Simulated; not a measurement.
What does this script print? It uses an electronic-structure code through its Python package.

The script, `soc_laago2.py`:
```python
"""What spin-orbit coupling does to the bands of LaAgO2."""

from dataclasses import dataclass
import logging
import sys

import dft
from ase import Atoms

logging.basicConfig(stream=sys.stdout, format="%(levelname)s %(message)s")
logger = logging.getLogger("calc")
logger.setLevel(logging.INFO)


@dataclass(frozen=True)
class RunConfig:
    xc: str = "lda"
    kmesh: tuple[int, ...] = (5, 5, 5)
    smearing: str = "fixed"


cfg = RunConfig()

atoms = Atoms(
    ["La", "Ag", "O", "O"],
    scaled_positions=[
        (0.5, 0.5, 0.5),
        (0.0, 0.0, 0.0),
        (0.1105, 0.1105, 0.1105),
        (0.8895, 0.8895, 0.8895),
    ],
    cell=[
        (1.9076, 1.1014, 6.1422),
        (-1.9076, 1.1014, 6.1422),
        (0.0, -2.2027, 6.1422),
    ],
    pbc=True,
)
structure = dft.Crystal.from_ase(atoms)

job = structure.calculation()
job = job.functional(cfg.xc)
job = job.kpoints(*cfg.kmesh).occupations(cfg.smearing)
job = job.band_table()
for label, variant in (("scalar-relativistic", job), ("spin-orbit", job.spin(soc=True))):
    rep = variant.run(threads=1, pin="off").report
    zero = rep["band_edges_ev"][0] if rep.get("band_edges_ev") else rep["fermi_energy_ev"]
    near = [round(e - zero, 3) for e in rep["eigenvalues_ev"][0] if abs(e - zero) < 4]
    print(label)
    print("  band edges (eV):", [round(e, 3) for e in rep.get("band_edges_ev") or []] or "none reported")
    print("  levels at k =", rep["kpoints_frac"][0], "within 4 eV of the zero:", near)
```

`python soc_laago2.py` gives:
```text
DeckWarning: 8 symmetry operations that the atoms keep within the bar at which the run's group was sought (crystal.symmetry.tolerance 1.0e-5, or twice it) were not taken beside the 4 unitary ones that the detection took (of a slab, those that keep its plane). If the more symmetric cell is meant, write the vectors of [...]
DeckWarning: basis.ecutwfc = 420 eV, auto-derived from the records' recommended cutoffs: set by La (normal level)
scalar-relativistic
  band edges (eV): [7.506, 10.425]
  levels at k = [0.0, 0.0, 0.0] within 4 eV of the zero: [-3.537, -3.537, -2.341, -2.213, -2.213, -1.936, -1.254, -1.254, -0.941, -0.941, 2.919]
spin-orbit
  band edges (eV): [7.568, 10.431]
  levels at k = [0.0, 0.0, 0.0] within 4 eV of the zero: [-3.644, -3.644, -3.579, -3.579, -2.516, -2.516, -2.415, -2.415, -2.054, -2.054, -2.001, -2.001, -1.374, -1.374, -1.212, -1.212, -1.056, -1.056, -0.949, -0.949, 2.863, 2.863]
```
(Warnings from the package without file and line, shortened, repeats left out.)

The computed bands are complete only to about 4.9 eV above the Fermi level. Semilocal functionals put the empty 4f levels of La too low, which can move the conduction edge. The structure comes from a database of computed cells and needn't be a stable or known phase. Gaps and levels are Kohn-Sham values on a finite set of k-points. With spin-orbit coupling each level holds one electron and, with inversion or at time-reversal points, comes in pairs; a window in energy can cut a split set. Run time: 21 s on 1 thread of Intel(R) Xeon(R) Platinum 8559C (Emerald Rapids), with other jobs on the host, peak memory 0.77 GiB.

(Lines on the test bed's own set-up are left out of the output.)
